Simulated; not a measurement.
# TaN: single points about a listed cell, part 2 of 2

A set of self-consistent runs on TaN under further strains and shifts, swapped elements, distortions that keep the symmetry, to map its energy surface near the listed cell.

DFT PBE, scalar-relativistic, plane waves, PAW. Earlier steps stand in the parts before.

## 5. A distortion of lower symmetry

Against the listed cell: strain xx, yy, zz, yz, xz, xy = +1.8, +2.6, -0.8, +0.0, +1.9, +0.0 %; atoms moved by 0.15 Å root mean square, at most 0.15 Å.

Input file input.yaml:

```yaml
crystal:
  lattice:
    - [2.9898545383, 0.0, 0.0557338383]
    - [-1.4949272691, 2.6097976999, -0.0278669192]
    - [0.05469051, 0.0, 2.85901344]
  atoms:
    - { symbol: Ta, position: [0.3628100433, 0.7256200867, 0.5] }
    - { symbol: "N", position: [-0.02947671, -0.05895342, 0.0] }
basis:
  ecutwfc: 420
kpoints:
  mp_grid: { grid: [14, 14, 12] }
hamiltonian:
  xc: pbe
scf:
  occupations: { method: gaussian, width: 0.1 }
output:
  forces: true
  stress: true
  eigenvalues: true
```

On the command line:

```bash
$ dft run input.yaml --threads 1 --pin off --max-ram 1331MiB --backend cpu --events-out ev --progress --plain --runs-dir out
```

What it wrote:

```text
Warning: RAYON_NUM_THREADS=1 ignored (pool sized by the plan → 1); use --threads N
Engine: dft, x86_64-unknown-linux-gnu
Pseudopotentials: kind: paw
Pseudopotential: Ta, paw, valence charge 13, recommended cutoff 420 eV (normal), Ta.paw
Pseudopotential: N, paw, valence charge 5, recommended cutoff 420 eV (normal), N.paw
Functional definition: PBE
  parameter kappa = 0.804
  parameter beta = 0.06672455060314922
  exchange = pbe_x(kappa = kappa, mu = beta*pi^2/3)
  correlation = pbe_c(beta = beta)
Crystal: 2 atoms, lattice volume = 22.301 Å³
Basis set: ecut = 420 eV, 407 PW (Γ), exchange–correlation on 40×48×40 points (8 copies of the dense FFT grid, shifted against one another)
Bands: 13, of which v1, the nominal top of the filled ones, is band 9 counted from 1 (8 counted from 0)
Symmetry: 2 space group operations
Space group: C2 (ITA 5), of the structure as read, at distance tolerance 2.8e-5 Å
k-points: 639 of 2352 (time reversal used)
Non-local potential: Ta, projectors of the file, l = 0: 3, l = 1: 2, l = 2: 2, l = 3: 1
Non-local potential: N, projectors of the file, l = 0: 2, l = 1: 2, l = 2: 1
PAW form: soft (Blöchl's): semilocal exchange-correlation on the pseudo side does not see the compensation charge
PAW one-centre angular grid: Ta, 590 points (default); XC on 64 Gauss nodes
PAW one-centre angular grid: N, 110 points (default); XC on 64 Gauss nodes
Initial density: superposition of atomic densities (neutral atoms: chi_scale 0, normalization atom), corrected by the library's trained network
Initial wavefunctions: pseudopotential atomic-orbital guess
Functional: x = pbe(κ = 0.804, μ = 0.2195149727645171), c = pbe(β = 0.06672455060314922)
SCF iter   1: F=—  HF=-10317.985966 eV  |F-HF|=—  |Δ(HF+E_count)|=         —  Δρ=8.56e-3  dr2=1.00e-2  ethr=1.77e-3  ⟨swp⟩=5.9  Hψ=41963  notcnv=0
preconditioner: auto → none  [metal: Δε(μ)=0.010 eV  Ē_g=10.763 eV  σ=0.100 eV  W_gap=0.06  n_scr=8 (ndim 8)  ℏωp=24.9 eV  f_vac=0.000  D(μ)=0.20/eV (n_scr^D=0)  sad-step TF]
SCF iter   2: F=—  HF=-10317.986035 eV  |F-HF|=—  |Δ(HF+E_count)|=   6.83e-5  Δρ=5.33e-3  dr2=4.42e-3  ethr=5.57e-5  ⟨swp⟩=1.7  Hψ=14640  notcnv=0
SCF iter   3: F=—  HF=-10317.985723 eV  |F-HF|=—  |Δ(HF+E_count)|=   3.12e-4  Δρ=6.52e-4  dr2=4.11e-5  ethr=2.46e-5  ⟨swp⟩=2.4  Hψ=12693  notcnv=0
SCF iter   4: F=—  HF=-10317.985735 eV  |F-HF|=—  |Δ(HF+E_count)|=   1.26e-5  Δρ=1.35e-4  dr2=2.21e-6  ethr=2.28e-7  ⟨swp⟩=2.0  Hψ=13634  notcnv=0
iter 5 did not close the SCF: its close was put off for the readings that it lacked (scf_convergence_deferred on its scf_iter line)
SCF iter   5: F=-10317.985735 eV  HF=-10317.985735 eV  |F-HF|=3.80e-9  |Δ(HF+E_count)|=   1.04e-8  Δρ=2.08e-5  dr2=5.35e-8  ethr=1.23e-8  ⟨swp⟩=2.9  Hψ=13376  notcnv=0
SCF iter   6: F=-10317.985735 eV  HF=-10317.985735 eV  |F-HF|=1.46e-11  |Δ(HF+E_count)|=   1.45e-8  Δρ=3.97e-6  dr2=2.17e-9  ethr=2.97e-10  ⟨swp⟩=2.6  Hψ=31374  notcnv=0
SCF 1 converged in 6 iterations: F = -10317.985735 eV  dr2 = 2.17e-9
SCF converged after 6 iterations
Free energy (F): -10317.985735 eV
Harris-Foulkes:  -10317.985735 eV  (|F-HF|=1.46e-11)
Internal energy: -10317.984732 eV  (E = F + TS)
E sigma→0 (E₀):  -10317.985233 eV
Entropy (-TS):   -0.001004 eV (-0.502 meV/atom)
Fermi energy:    19.757724 eV
--- Per-component energies (eV) ---
  E_band       = -64.803095
  E_kinetic    = 499.249136
  E_local      = -641.527045  (includes V_loc(G=0)·N_el)
  E_nonlocal   = 60.033089
  E_hartree    = 216.072915
  E_xc         = -279.712925
  E_vxc        = -282.043658  (∫ρ·V_xc dr)
  E_paw        = -8524.246714  (= ΣΔE_a)
  E_vpaw       = -132.660495  (= ΣTr[D̂ρ^β])
  E_aug_tail   = 0.000280  (compensation charges beyond the density's cutoff)
  E_ewald      = -1647.853468
  E_smearing   = -0.001004  (= −TS)
  E_closure    = 0.000000  (closes the sum)
  Σ components = -10317.985735   (vs F -10317.985735, Δ=0.00e0)
--- Forces (eV/Å), atoms counted from 1 ---
  atom   1  Ta    -0.00000000    -2.79590535     0.00000000
  atom   2  N      0.00000000     2.79592874    -0.00000000
  max |Σ_I F_I| component: 2.34e-5 eV/Å
--- Stress (GPa, compression-positive) ---
        0.146123      -0.000000     -11.962559
       -0.000000      -6.487740       0.000000
      -11.962560       0.000000      21.224040
  P = ⅓ Tr σ = 4.9608 GPa (49.608 kbar)
--- Band table (eV; the first three rows and the last of 639) ---
  k-point 0: bands = ["-48.9823", "-15.3044", "-15.1545", "-15.1532", "1.9074", "14.5285", "15.3726", "15.7814", "16.6846", "20.2618", "21.5597", "22.9003", "23.7570"]
  k-point 1: bands = ["-48.9785", "-15.3750", "-15.1492", "-15.1464", "2.0515", "14.5168", "15.2789", "15.3606", "17.1512", "20.3863", "20.9088", "23.2688", "23.7583"]
  k-point 2: bands = ["-48.9683", "-15.5643", "-15.1347", "-15.1273", "2.4569", "13.8720", "15.0871", "15.2394", "18.0741", "20.0749", "20.6395", "22.5497", "24.4885"]
  k-point 638: bands = ["-48.9194", "-15.9149", "-15.4709", "-15.2422", "4.3164", "11.6464", "13.5291", "14.7658", "18.3594", "20.6931", "22.6997", "23.3654", "27.2822"]
```

Wall time 38 s (1 thread of an x86-64 CPU, shared host); peak memory 0.52 GiB.

Sizes of the forces (eV/Å): Ta1 2.80, N2 2.80.

## 6. A change within the space group

The change: strain xx, yy, zz, yz, xz, xy = -1.5, -1.5, +4.5, +0.0, +0.0, +0.0 %.

Input file input.yaml:

```yaml
crystal:
  lattice:
    - [2.892665536, 0.0, 0.0]
    - [-1.446332768, 2.5051218389, 0.0]
    - [0.0, 0.0, 3.01149531]
  atoms:
    - { symbol: Ta, position: [0.3333333333, 0.6666666667, 0.5] }
    - { symbol: "N", position: [0.0, 0.0, 0.0] }
basis:
  ecutwfc: 420
kpoints:
  mp_grid: { grid: [18, 18, 14] }
hamiltonian:
  xc: pbe
scf:
  occupations: { method: gaussian, width: 0.1 }
output:
  forces: true
  stress: true
  eigenvalues: true
```

On the command line:

```bash
$ dft run input.yaml --threads 1 --pin off --max-ram 1331MiB --backend cpu --events-out ev --progress --plain --runs-dir out
```

What it wrote:

```text
Warning: RAYON_NUM_THREADS=1 ignored (pool sized by the plan → 1); use --threads N
[... 9 set-up lines as earlier in the session ...]
Crystal: 2 atoms, lattice volume = 21.823 Å³
Basis set: ecut = 420 eV, 407 PW (Γ), exchange–correlation on 40×40×48 points (8 copies of the dense FFT grid, shifted against one another)
Bands: 13, of which v1, the nominal top of the filled ones, is band 9 counted from 1 (8 counted from 0)
[... 1 set-up line as earlier in the session ...]
Space group: P-6m2 (ITA 187), of the structure as read, at distance tolerance 2.8e-5 Å
k-points: 296 of 4536 (time reversal used)
[... 8 set-up lines as earlier in the session ...]
SCF iter   1: F=—  HF=-10318.432837 eV  |F-HF|=—  |Δ(HF+E_count)|=         —  Δρ=7.91e-3  dr2=5.25e-3  ethr=1.77e-3  ⟨swp⟩=5.6  Hψ=19284  notcnv=0
preconditioner: auto → none  [metal: Δε(μ)=0.043 eV  Ē_g=10.811 eV  σ=0.100 eV  W_gap=0.24  n_scr=8 (ndim 8)  ℏωp=25.1 eV  f_vac=0.000  D(μ)=0.06/eV (n_scr^D=0)  sad-step TF]
SCF iter   2: F=—  HF=-10318.434062 eV  |F-HF|=—  |Δ(HF+E_count)|=   1.23e-3  Δρ=4.74e-3  dr2=2.25e-3  ethr=2.92e-5  ⟨swp⟩=1.9  Hψ=7038  notcnv=0
SCF iter   3: F=—  HF=-10318.434498 eV  |F-HF|=—  |Δ(HF+E_count)|=   4.36e-4  Δρ=6.04e-4  dr2=3.45e-5  ethr=1.25e-5  ⟨swp⟩=2.3  Hψ=5980  notcnv=0
SCF iter   4: F=—  HF=-10318.434481 eV  |F-HF|=—  |Δ(HF+E_count)|=   1.70e-5  Δρ=1.29e-4  dr2=1.04e-6  ethr=1.92e-7  ⟨swp⟩=2.0  Hψ=6430  notcnv=0
iter 5 did not close the SCF: its close was put off for the readings that it lacked (scf_convergence_deferred on its scf_iter line)
SCF iter   5: F=-10318.434482 eV  HF=-10318.434482 eV  |F-HF|=1.29e-8  |Δ(HF+E_count)|=   2.87e-7  Δρ=1.65e-5  dr2=4.26e-8  ethr=5.78e-9  ⟨swp⟩=2.4  Hψ=6124  notcnv=0
SCF iter   6: F=-10318.434482 eV  HF=-10318.434482 eV  |F-HF|=5.28e-10  |Δ(HF+E_count)|=   4.17e-9  Δρ=3.78e-6  dr2=1.57e-9  ethr=2.37e-10  ⟨swp⟩=2.3  Hψ=13133  notcnv=0
SCF 1 converged in 6 iterations: F = -10318.434482 eV  dr2 = 1.57e-9
SCF converged after 6 iterations
Free energy (F): -10318.434482 eV
Harris-Foulkes:  -10318.434482 eV  (|F-HF|=5.28e-10)
Internal energy: -10318.434183 eV  (E = F + TS)
E sigma→0 (E₀):  -10318.434332 eV
Entropy (-TS):   -0.000299 eV (-0.149 meV/atom)
Fermi energy:    19.895314 eV
--- Per-component energies (eV) ---
  E_band       = -56.608589
  E_kinetic    = 498.369361
  E_local      = -607.054026  (includes V_loc(G=0)·N_el)
  E_nonlocal   = 59.609951
  E_hartree    = 203.513525
  E_xc         = -279.756903
  E_vxc        = -282.113551  (∫ρ·V_xc dr)
  E_paw        = -8524.043451  (= ΣΔE_a)
  E_vpaw       = -132.446772  (= ΣTr[D̂ρ^β])
  E_aug_tail   = 0.000210  (compensation charges beyond the density's cutoff)
  E_ewald      = -1669.072849
  E_smearing   = -0.000299  (= −TS)
  E_closure    = 0.000000  (closes the sum)
  Σ components = -10318.434482   (vs F -10318.434482, Δ=0.00e0)
--- Forces (eV/Å), atoms counted from 1 ---
  atom   1  Ta     0.00000000     0.00000000     0.00000000
  atom   2  N      0.00000000    -0.00000000     0.00000000
  max |Σ_I F_I| component: 1.85e-16 eV/Å
--- Stress (GPa, compression-positive) ---
       11.513587       0.000000      -0.000000
        0.000000      11.513587      -0.000000
       -0.000000      -0.000000     -24.346562
  P = ⅓ Tr σ = -0.4398 GPa (-4.398 kbar)
--- Band table (eV; the first three rows and the last of 296) ---
  k-point 0: bands = ["-48.5732", "-15.0280", "-14.5731", "-14.5731", "2.3671", "15.5781", "15.9135", "15.9135", "16.7082", "22.5800", "23.1361", "23.1361", "23.8141"]
  k-point 1: bands = ["-48.5718", "-15.0623", "-14.5706", "-14.5706", "2.4620", "15.1020", "15.9519", "15.9519", "17.1209", "22.6122", "22.6122", "22.7528", "24.1902"]
  k-point 2: bands = ["-48.5677", "-15.1572", "-14.5637", "-14.5637", "2.7346", "14.2312", "16.0615", "16.0615", "17.8524", "21.8362", "21.8362", "23.2225", "24.5237"]
  k-point 295: bands = ["-48.4427", "-15.3657", "-15.3112", "-15.2474", "4.4355", "12.0437", "13.6249", "16.0058", "19.4002", "24.4437", "24.8015", "26.1885", "27.1587"]
```

Wall time 17 s (1 thread of an x86-64 CPU, shared host); peak memory 0.4 GiB.

## 7. Results

The summary covers parts 1 to 2.

```
step                                               case  energy (meV/atom)  pressure (GPa)  largest force (eV/Å)  gap on the mesh (eV)
   2                     a distortion of lower symmetry               +0.0           -26.4                  0.62                  0.00
   4  substitution of an element, cell strained: N → Sb                n/a            58.8                  0.00                  0.00
   5                     a distortion of lower symmetry              -18.5             5.0                  2.80                  0.00
   6                    a change within the space group            -243.0*            -0.4                  0.00                  0.00
```

Energies are counted from step 2, with the smearing taken to zero; a star marks another k mesh, which can shift energies by itself, so starred rows don't rank against the others. Other atoms or functionals have another zero of energy (n/a). A gap of 0.00 means none on the mesh at this level.

What this shows: Among the distorted cells of the listed formula and level the largest force, 2.80 eV/Å, comes in step 5, shared by 2 atoms. The distorted cells of the listed formula and level show no gap on the mesh. Spin-orbit coupling is left out for Sb, Ta.
